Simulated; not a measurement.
# C₅H₁₅MoNO₄: a spread of methods and bases, part 2 of 2

Gaussian basis; the settings change from run to run. The steps go on from the part before.

## (6) wPBEh/cc-pVTZ-DK

Set apart from the defaults: atoms shaken by 0.08 Å, finite nuclei.

The input, in.yaml:

```yaml
crystal:
  periodic: [false, false, false]
  atoms:
    - {symbol: C, position_ang: [-0.445207, -2.780367, -1.116563]}
    - {symbol: N, position_ang: [-0.195450, -1.399374, -0.807078]}
    - {symbol: Mo, position_ang: [0.254603, 0.050765, -0.404360]}
    - {symbol: O, position_ang: [-1.548919, 0.912585, 0.054461]}
    - {symbol: C, position_ang: [-2.544408, 0.261213, 1.142776]}
    - {symbol: O, position_ang: [-0.057264, 1.089895, -1.811814]}
    - {symbol: C, position_ang: [-0.953874, 1.822804, -2.427217]}
    - {symbol: O, position_ang: [0.474638, -0.182381, 1.691265]}
    - {symbol: C, position_ang: [0.772167, 0.982600, 2.446453]}
    - {symbol: O, position_ang: [2.127648, 0.442393, -0.370521]}
    - {symbol: C, position_ang: [3.037190, -0.400212, 0.268055]}
    - {symbol: H, position_ang: [-1.487102, -2.845704, -1.719502]}
    - {symbol: H, position_ang: [0.229383, -3.116771, -1.951608]}
    - {symbol: H, position_ang: [-0.365651, -3.567169, -0.439875]}
    - {symbol: H, position_ang: [-1.858301, 0.020631, 2.122220]}
    - {symbol: H, position_ang: [-2.945078, -0.291703, 0.725196]}
    - {symbol: H, position_ang: [-3.165623, 1.249769, 1.381739]}
    - {symbol: H, position_ang: [-1.358687, 1.170934, -3.447192]}
    - {symbol: H, position_ang: [-0.617379, 2.620659, -2.925546]}
    - {symbol: H, position_ang: [-1.917197, 1.859813, -1.725331]}
    - {symbol: H, position_ang: [0.765343, 0.814634, 3.482281]}
    - {symbol: H, position_ang: [1.628052, 1.438617, 2.230143]}
    - {symbol: H, position_ang: [-0.117255, 1.823365, 2.207853]}
    - {symbol: H, position_ang: [2.965668, -0.604363, 1.262944]}
    - {symbol: H, position_ang: [3.395945, -1.282220, -0.321834]}
    - {symbol: H, position_ang: [3.961921, 0.244256, 0.141247]}
basis:
  gaussian: {orbitals: cc-pVTZ-DK, nuclear_model: gaussian}
hamiltonian: {xc: {name: wPBEh}}
output: {forces: true}
```

The run is started by

```sh
$ dft run in.yaml --threads 11 --pin off --events-out ev --progress --plain --max-ram 174080MiB --backend cuda --devices 0, --max-vram 75GiB
```

The program printed, shortened:

```text
Functional definition: wPBEh
  name "wPBEh"
  cite "Heyd, Scuseria & Ernzerhof, J. Chem. Phys. 118, 8207 (2003) doi:10.1063/1.1564060"
  cite "Krukau, Vydrov, Izmaylov & Scuseria, J. Chem. Phys. 125, 224106 (2006) doi:10.1063/1.2404663"
  cite "Heyd & Scuseria, J. Chem. Phys. 120, 7274 (2004) doi:10.1063/1.1668634"
  cite "Ernzerhof & Perdew, J. Chem. Phys. 109, 3313 (1998) doi:10.1063/1.476928"
  cite "Perdew, Burke & Ernzerhof, Phys. Rev. Lett. 77, 3865 (1996) doi:10.1103/PhysRevLett.77.3865"
  parent pbe
[...]
3330 factors; their error is unknown
202 factors; integrals over basis functions are off by at most 2.8e-7 eV
[...]
mean field -125253.37606909 eV, -4602.9766707516 hartree, gradient 2.1e-5 eV, S^2 0.000000; 0 other end points of the search recorded, 0 dependent functions left out
[...]
Atom 16 at    -3.165623     1.249769     1.381739 Å, force     0.981763    -2.498357    -0.309001 eV/Å
Atom 17 at    -1.358687     1.170934    -3.447192 Å, force     0.652077     1.327320     2.439624 eV/Å
Atom 18 at    -0.617379     2.620659    -2.925546 Å, force     1.433708     3.752523    -0.928726 eV/Å
Atom 19 at    -1.917197     1.859813    -1.725331 Å, force     1.960582     0.614590    -1.399196 eV/Å
Atom 20 at     0.765343     0.814634     3.482281 Å, force    -0.303308    -0.639220     1.546216 eV/Å
Atom 21 at     1.628052     1.438617     2.230143 Å, force     3.893460     1.753134    -1.404864 eV/Å
Atom 22 at    -0.117255     1.823365     2.207853 Å, force     2.095905    -1.830060     0.762536 eV/Å
Atom 23 at     2.965668    -0.604363     1.262944 Å, force    -1.155260    -0.566906     2.778235 eV/Å
Atom 24 at     3.395945    -1.282220    -0.321834 Å, force    -1.113904     0.189433     0.342533 eV/Å
Atom 25 at     3.961921     0.244256     0.141247 Å, force    -0.268707    -0.782024     0.747053 eV/Å
Dipole moment:    -0.090286    -0.563562    -0.251160 e Å
```

It took 6 s on 1 × H100 with 11 threads of AMD EPYC 7R13, shared host; peak host memory 1.5 GiB.

Largest force 28.805 eV/Å, dipole 3.00 D.

## (7) wB97/STO-3G

Options: unrestricted orbitals, atoms shaken by 0.03 Å.

The input, in.yaml:

```yaml
crystal:
  periodic: [false, false, false]
  atoms:
    - {symbol: C, position_ang: [-0.493932, -2.812650, -1.173313]}
    - {symbol: N, position_ang: [-0.163617, -1.529740, -0.614471]}
    - {symbol: Mo, position_ang: [0.203741, 0.038347, -0.317377]}
    - {symbol: O, position_ang: [-1.449168, 0.864583, 0.266915]}
    - {symbol: C, position_ang: [-2.327838, 0.458121, 1.168684]}
    - {symbol: O, position_ang: [0.019260, 1.111149, -1.773594]}
    - {symbol: C, position_ang: [-1.022668, 1.776647, -2.558873]}
    - {symbol: O, position_ang: [0.473986, -0.142700, 1.609700]}
    - {symbol: C, position_ang: [0.761766, 0.973681, 2.418298]}
    - {symbol: O, position_ang: [2.093530, 0.285755, -0.380529]}
    - {symbol: C, position_ang: [3.123946, -0.371949, 0.219135]}
    - {symbol: H, position_ang: [-1.507294, -2.808603, -1.509578]}
    - {symbol: H, position_ang: [0.147148, -3.098881, -1.943491]}
    - {symbol: H, position_ang: [-0.372940, -3.624994, -0.376548]}
    - {symbol: H, position_ang: [-1.897992, 0.047082, 2.013363]}
    - {symbol: H, position_ang: [-3.022495, -0.383730, 0.717616]}
    - {symbol: H, position_ang: [-3.092977, 1.197859, 1.397043]}
    - {symbol: H, position_ang: [-1.374452, 1.157949, -3.338164]}
    - {symbol: H, position_ang: [-0.719754, 2.735192, -2.930513]}
    - {symbol: H, position_ang: [-1.840125, 1.910092, -1.829819]}
    - {symbol: H, position_ang: [0.751483, 0.710402, 3.430403]}
    - {symbol: H, position_ang: [1.635686, 1.476202, 2.146567]}
    - {symbol: H, position_ang: [-0.165203, 1.683242, 2.301693]}
    - {symbol: H, position_ang: [2.850809, -0.622068, 1.286835]}
    - {symbol: H, position_ang: [3.372361, -1.330543, -0.340734]}
    - {symbol: H, position_ang: [4.022592, 0.252457, 0.209744]}
basis:
  gaussian: {orbitals: STO-3G}
magnetization: {spin_polarized: true, initial_magnetization: 0}
hamiltonian: {xc: {name: wB97}}
output: {forces: true}
```

The run is started by

```sh
$ dft run in.yaml --threads 11 --pin off --events-out ev --progress --plain --max-ram 174080MiB --backend cpu
```

The program printed, shortened:

```text
Functional definition: wB97
  name "wB97"
  cite "Chai & Head-Gordon, J. Chem. Phys. 128, 084106 (2008) doi:10.1063/1.2834918"
  cite "Becke, J. Chem. Phys. 107, 8554 (1997) doi:10.1063/1.475007"
[...]
  # The coefficients of nought are those of the uniform gas.
[...]
      + integral(e_c_pw_opposite_spin*poly(b97_u_opposite, 1, cos1, cos2, cos3, cos4))
1295 factors; integrals over basis functions are off by at most 3.5e-4 eV
472 factors; integrals over basis functions are off by at most 3.9e-6 eV
[...]
mean field -122071.53679292 eV, -4486.0462340803 hartree, gradient 4.2e-5 eV, S^2 0.000000; 0 other end points of the search recorded, 0 dependent functions left out
[...]
reference -122071.53678205 eV, -4486.0462336810 hartree; 63, 63 occupied and 29, 29 virtual orbitals, 1295 factors
Total energy: -122071.53678205 eV, -4486.0462336810 hartree
[...]
Atom 16 at    -3.092977     1.197859     1.397043 Å, force    -0.128465     1.196494     0.756383 eV/Å
Atom 17 at    -1.374452     1.157949    -3.338164 Å, force    -0.585132    -1.347782    -1.915594 eV/Å
Atom 18 at    -0.719754     2.735192    -2.930513 Å, force     0.705021     1.240823    -0.540567 eV/Å
Atom 19 at    -1.840125     1.910092    -1.829819 Å, force    -0.475671     0.300583    -0.077614 eV/Å
Atom 20 at     0.751483     0.710402     3.430403 Å, force     0.485657    -0.896560     2.833103 eV/Å
Atom 21 at     1.635686     1.476202     2.146567 Å, force     2.575384     1.604949    -0.569748 eV/Å
Atom 22 at    -0.165203     1.683242     2.301693 Å, force     2.033705    -0.497261     0.363617 eV/Å
Atom 23 at     2.850809    -0.622068     1.286835 Å, force     0.436331    -0.102317    -0.501134 eV/Å
Atom 24 at     3.372361    -1.330543    -0.340734 Å, force    -0.009037     0.573628     0.740794 eV/Å
Atom 25 at     4.022592     0.252457     0.209744 Å, force     0.703709     0.321402     0.193254 eV/Å
Dipole moment:    -0.111893    -0.152855    -0.300794 e Å
```

Run time: 4.5 s. Hardware: 11 threads of AMD EPYC 7R13, shared host; peak memory 0.7 GiB.

Largest force 7.152 eV/Å, dipole 1.71 D, ⟨S²⟩ 0.000.

## (8) wB97M-V/def2-TZVPD

Set apart from the defaults: charge +1, multiplicity 2, atoms shaken by 0.03 Å.

The input, in.yaml:

```yaml
crystal:
  periodic: [false, false, false]
  atoms:
    - {symbol: C, position_ang: [-0.493987, -2.814651, -1.116237]}
    - {symbol: N, position_ang: [-0.211098, -1.574114, -0.637281]}
    - {symbol: Mo, position_ang: [0.181746, 0.031678, -0.364842]}
    - {symbol: O, position_ang: [-1.453130, 0.920079, 0.240496]}
    - {symbol: C, position_ang: [-2.393926, 0.402620, 1.135778]}
    - {symbol: O, position_ang: [-0.045866, 1.147283, -1.855686]}
    - {symbol: C, position_ang: [-1.022909, 1.770605, -2.541744]}
    - {symbol: O, position_ang: [0.452156, -0.141407, 1.618150]}
    - {symbol: C, position_ang: [0.657453, 0.985735, 2.403373]}
    - {symbol: O, position_ang: [2.062105, 0.296873, -0.411379]}
    - {symbol: C, position_ang: [3.103324, -0.324746, 0.209106]}
    - {symbol: H, position_ang: [-1.511096, -2.790260, -1.488371]}
    - {symbol: H, position_ang: [0.072866, -3.069249, -2.010264]}
    - {symbol: H, position_ang: [-0.381886, -3.588393, -0.333915]}
    - {symbol: H, position_ang: [-1.944275, 0.045671, 1.992656]}
    - {symbol: H, position_ang: [-2.975303, -0.389641, 0.719642]}
    - {symbol: H, position_ang: [-3.116990, 1.223686, 1.454835]}
    - {symbol: H, position_ang: [-1.377569, 1.164281, -3.408772]}
    - {symbol: H, position_ang: [-0.648348, 2.699349, -2.903373]}
    - {symbol: H, position_ang: [-1.875624, 1.961012, -1.869283]}
    - {symbol: H, position_ang: [0.848195, 0.687704, 3.431955]}
    - {symbol: H, position_ang: [1.641340, 1.449752, 2.095193]}
    - {symbol: H, position_ang: [-0.139124, 1.719625, 2.310150]}
    - {symbol: H, position_ang: [2.912331, -0.569281, 1.228407]}
    - {symbol: H, position_ang: [3.333284, -1.337859, -0.289587]}
    - {symbol: H, position_ang: [4.057333, 0.288357, 0.193076]}
basis:
  gaussian: {orbitals: def2-TZVPD}
total_charge: 1
magnetization: {spin_polarized: true, initial_magnetization: 1}
hamiltonian: {xc: {name: wB97M-V}}
output: {forces: true}
```

The run is started by

```sh
$ dft run in.yaml --threads 11 --pin off --events-out ev --progress --plain --max-ram 174080MiB --backend cuda --devices 0, --max-vram 75GiB
```

The program printed:

```text
Functional definition: wB97M-V
  name "wB97M-V"
  cite "Mardirossian & Head-Gordon, J. Chem. Phys. 144, 214110 (2016) doi:10.1063/1.4952647"
  cite "Becke, J. Chem. Phys. 107, 8554 (1997) doi:10.1063/1.475007"
  cite "Vydrov & Van Voorhis, J. Chem. Phys. 133, 244103 (2010) doi:10.1063/1.3521275"
  # Of w^i u^j: cxij and so on, Table III.
  parameter omega = 0.3/bohr
  parameter cx = 0.15
  parameter cx01 = 1.007
  parameter cx10 = 0.259
  parameter css00 = 0.443
  parameter css04 = -1.437
  parameter css10 = -4.535
  parameter css20 = -3.390
  parameter css43 = 4.278
  parameter cos00 = 1.000
  parameter cos10 = 1.358
  parameter cos20 = 2.924
  parameter cos21 = -8.812
  parameter cos60 = -1.390
  parameter cos61 = 9.142
  parameter b = 6.0
  parameter c = 0.01
  gx(w, u) = 1 - cx + cx01*u + cx10*w
  gss(w, u) = css00 + css04*u^4 + css10*w + css20*w^2 + css43*w^4*u^3
  gos(w, u) = cos00 + cos10*w + (cos20 + cos21*u)*w^2 + (cos60 + cos61*u)*w^6
  exchange = spin_sum(e_x_unif_sr(omega)*gx(b97_w, b97_u_x)) + cx*exact_x_sr(omega) + exact_x_lr(omega)
  correlation = spin_sum(e_c_pw_mod_same_spin*gss(b97_w, b97_u_same))
      + integral(e_c_pw_mod_opposite_spin*gos(b97_w_opposite, b97_u_opposite)) + vv10(b, c)
2885 factors; their error is unknown
1056 factors; integrals over basis functions are off by at most 4.9e-6 eV
mean field evaluation 1: about -16929.3381 eV, gradient 8.1e1 eV
mean field evaluation 2: about -16858.2427 eV, gradient 1.7e2 eV
mean field evaluation 4: about -16952.9992 eV, gradient 1.2e1 eV
mean field evaluation 8: about -16953.5949 eV, gradient 5.2e-1 eV
mean field evaluation 16: about -16953.8652 eV, gradient 2.3e0 eV
mean field evaluation 32: about -16954.0792 eV, gradient 5.3e-1 eV
mean field -16954.17175910 eV, -623.0543201966 hartree, gradient 2.1e-5 eV, S^2 0.762832; 6 other end points of the search recorded, 0 dependent functions left out
the calculation of the forces begins
reference -16954.17185401 eV, -623.0543236846 hartree; 49, 48 occupied and 508, 509 virtual orbitals, 2885 factors
Total energy: -16954.17185401 eV, -623.0543236846 hartree
Atom 0 at    -0.493987    -2.814651    -1.116237 Å, force    -1.057912    -2.453901    -0.702688 eV/Å
Atom 1 at    -0.211098    -1.574114    -0.637281 Å, force     0.901106     1.673067     0.553750 eV/Å
Atom 2 at     0.181746     0.031678    -0.364842 Å, force    -0.724716     3.378059    -3.049934 eV/Å
Atom 3 at    -1.453130     0.920079     0.240496 Å, force     1.345555    -0.622123    -0.244776 eV/Å
Atom 4 at    -2.393926     0.402620     1.135778 Å, force    -2.168802     2.106036    -0.401927 eV/Å
Atom 5 at    -0.045866     1.147283    -1.855686 Å, force     1.818054    -2.460273     2.104310 eV/Å
Atom 6 at    -1.022909     1.770605    -2.541744 Å, force    -2.262078     0.047176    -1.325456 eV/Å
Atom 7 at     0.452156    -0.141407     1.618150 Å, force     0.584527     0.448738     1.165065 eV/Å
Atom 8 at     0.657453     0.985735     2.403373 Å, force     1.111195    -0.355261     0.707355 eV/Å
Atom 9 at     2.062105     0.296873    -0.411379 Å, force    -1.973067     0.378052     0.284147 eV/Å
Atom 10 at     3.103324    -0.324746     0.209106 Å, force     3.319502    -1.890894    -0.811072 eV/Å
Atom 11 at    -1.511096    -2.790260    -1.488371 Å, force    -0.533435    -0.329346     0.149269 eV/Å
Atom 12 at     0.072866    -3.069249    -2.010264 Å, force     0.548076     0.019844     0.142449 eV/Å
Atom 13 at    -0.381886    -3.588393    -0.333915 Å, force    -0.007160     0.288115    -0.433829 eV/Å
Atom 14 at    -1.944275     0.045671     1.992656 Å, force     0.964475    -0.792124     2.038216 eV/Å
Atom 15 at    -2.975303    -0.389641     0.719642 Å, force    -0.402872    -0.618787    -0.564110 eV/Å
Atom 16 at    -3.116990     1.223686     1.454835 Å, force     0.913254    -0.893810    -0.511375 eV/Å
Atom 17 at    -1.377569     1.164281    -3.408772 Å, force     0.233552     0.337898     0.561017 eV/Å
Atom 18 at    -0.648348     2.699349    -2.903373 Å, force     0.201690     0.859507    -0.362998 eV/Å
Atom 19 at    -1.875624     1.961012    -1.869283 Å, force     0.076190     0.007392    -0.142401 eV/Å
Atom 20 at     0.848195     0.687704     3.431955 Å, force    -0.359284    -0.096094     0.115507 eV/Å
Atom 21 at     1.641340     1.449752     2.095193 Å, force    -0.721895    -0.132578    -0.282345 eV/Å
Atom 22 at    -0.139124     1.719625     2.310150 Å, force    -0.080485     0.194123    -0.331189 eV/Å
Atom 23 at     2.912331    -0.569281     1.228407 Å, force    -0.300668    -0.033678     1.000354 eV/Å
Atom 24 at     3.333284    -1.337859    -0.289587 Å, force    -0.226458     1.450491     0.543908 eV/Å
Atom 25 at     4.057333     0.288357     0.193076 Å, force    -1.198343    -0.509629    -0.201248 eV/Å
Dipole moment:     0.005394    -0.358889     0.662986 e Å
```

It took 16 s on 1 × H100 with 11 threads of AMD EPYC 7R13, shared host; peak host memory 1.9 GiB.

Largest force 4.609 eV/Å, ⟨S²⟩ 0.763.

## (9) PBE/def2-SVPD

This run has multiplicity 3, a point charge of 1.00 e beside it, D4 dispersion.

The input, in.yaml:

```yaml
crystal:
  periodic: [false, false, false]
  atoms:
    - {symbol: C, position_ang: [-0.497946, -2.817960, -1.156456]}
    - {symbol: N, position_ang: [-0.170622, -1.541377, -0.646573]}
    - {symbol: Mo, position_ang: [0.202848, 0.077217, -0.286129]}
    - {symbol: O, position_ang: [-1.478164, 0.885388, 0.212462]}
    - {symbol: C, position_ang: [-2.404436, 0.414405, 1.141708]}
    - {symbol: O, position_ang: [-0.005405, 1.116099, -1.829377]}
    - {symbol: C, position_ang: [-1.024869, 1.756418, -2.523856]}
    - {symbol: O, position_ang: [0.460410, -0.131068, 1.614774]}
    - {symbol: C, position_ang: [0.698378, 0.990785, 2.413123]}
    - {symbol: O, position_ang: [2.081106, 0.298514, -0.396812]}
    - {symbol: C, position_ang: [3.132415, -0.384121, 0.210510]}
    - {symbol: H, position_ang: [-1.530483, -2.837234, -1.519939]}
    - {symbol: H, position_ang: [0.165960, -3.080341, -1.986739]}
    - {symbol: H, position_ang: [-0.389049, -3.576006, -0.373791]}
    - {symbol: H, position_ang: [-1.905825, 0.016942, 2.034461]}
    - {symbol: H, position_ang: [-3.014004, -0.390966, 0.711458]}
    - {symbol: H, position_ang: [-3.070718, 1.230446, 1.441340]}
    - {symbol: H, position_ang: [-1.353268, 1.143770, -3.371313]}
    - {symbol: H, position_ang: [-0.666992, 2.718459, -2.903161]}
    - {symbol: H, position_ang: [-1.875424, 1.926895, -1.852905]}
    - {symbol: H, position_ang: [0.784656, 0.679264, 3.458631]}
    - {symbol: H, position_ang: [1.629149, 1.499790, 2.125028]}
    - {symbol: H, position_ang: [-0.120800, 1.718916, 2.334925]}
    - {symbol: H, position_ang: [2.877047, -0.636123, 1.247793]}
    - {symbol: H, position_ang: [3.351605, -1.316359, -0.323974]}
    - {symbol: H, position_ang: [4.030132, 0.241947, 0.204810]}
basis:
  gaussian: {orbitals: def2-SVPD, point_charges: [{charge: 1.00, position_ang: [6.550, -0.346, -0.342]}]}
magnetization: {spin_polarized: true, initial_magnetization: 2}
hamiltonian: {xc: {name: PBE}, dispersion: d4}
```

Launched as before.

The program printed, shortened:

```text
Functional definition: PBE
  name "PBE"
  cite "Perdew, Burke & Ernzerhof, Phys. Rev. Lett. 77, 3865 (1996) doi:10.1103/PhysRevLett.77.3865"
  parent pbe
[...]
3026 factors; their error is unknown
[...]
mean field -16937.25178684 eV, -622.4325226846 hartree, gradient 3.0e-6 eV, S^2 2.004399; 10 other end points of the search recorded, 0 dependent functions left out
reference -16937.25186538 eV, -622.4325255711 hartree; 50, 48 occupied and 316, 318 virtual orbitals, 3026 factors
Total energy: -16937.97503554 eV, -622.4591015843 hartree
```

Run time: 11 s. Hardware: 1 × H100 with 11 threads of AMD EPYC 7R13, shared host; peak host memory 1.2 GiB.

⟨S²⟩ 2.004.

## (10) The runs in one table

```
                level  charge  multiplicity               geometry  functions  energy (eV)   time
    B2PLYP/def2-TZVPD       0             1                 shaken        557   -16934.974   24 s
 B2GP-PLYP/def2-mTZVP       0             1                relaxed        288   -16947.696  2.3 s
r2SCAN50/ANO-RCC-VTZP       0             3                 shaken        578  -125261.001   22 s
    wB97M-V/def2-SVPD      -1             2                relaxed        366   -16947.360    6 s
     wPBEh/cc-pVTZ-DK       0             1                 shaken        587  -125253.376    6 s
          wB97/STO-3G       0             1                 shaken         92  -122071.537  4.5 s
   wB97M-V/def2-TZVPD       1             2                 shaken        557   -16954.172   16 s
        PBE/def2-SVPD       0             3  relaxed, point charge        366   -16937.975   11 s
```

## (11) Results

This closing draws on all 2 parts.

| quantity | value |
| --- | --- |
| runs | 8 |
| quickest | B2GP-PLYP/def2-mTZVP, 2.3 s |
| slowest | B2PLYP/def2-TZVPD, 24 s |

The runs differ in state or geometry as well as level, so their energies can't be set against each other. B2PLYP/def2-TZVPD took 10 times as long as B2GP-PLYP/def2-mTZVP. The jobs differ in tasks and options as well as level.
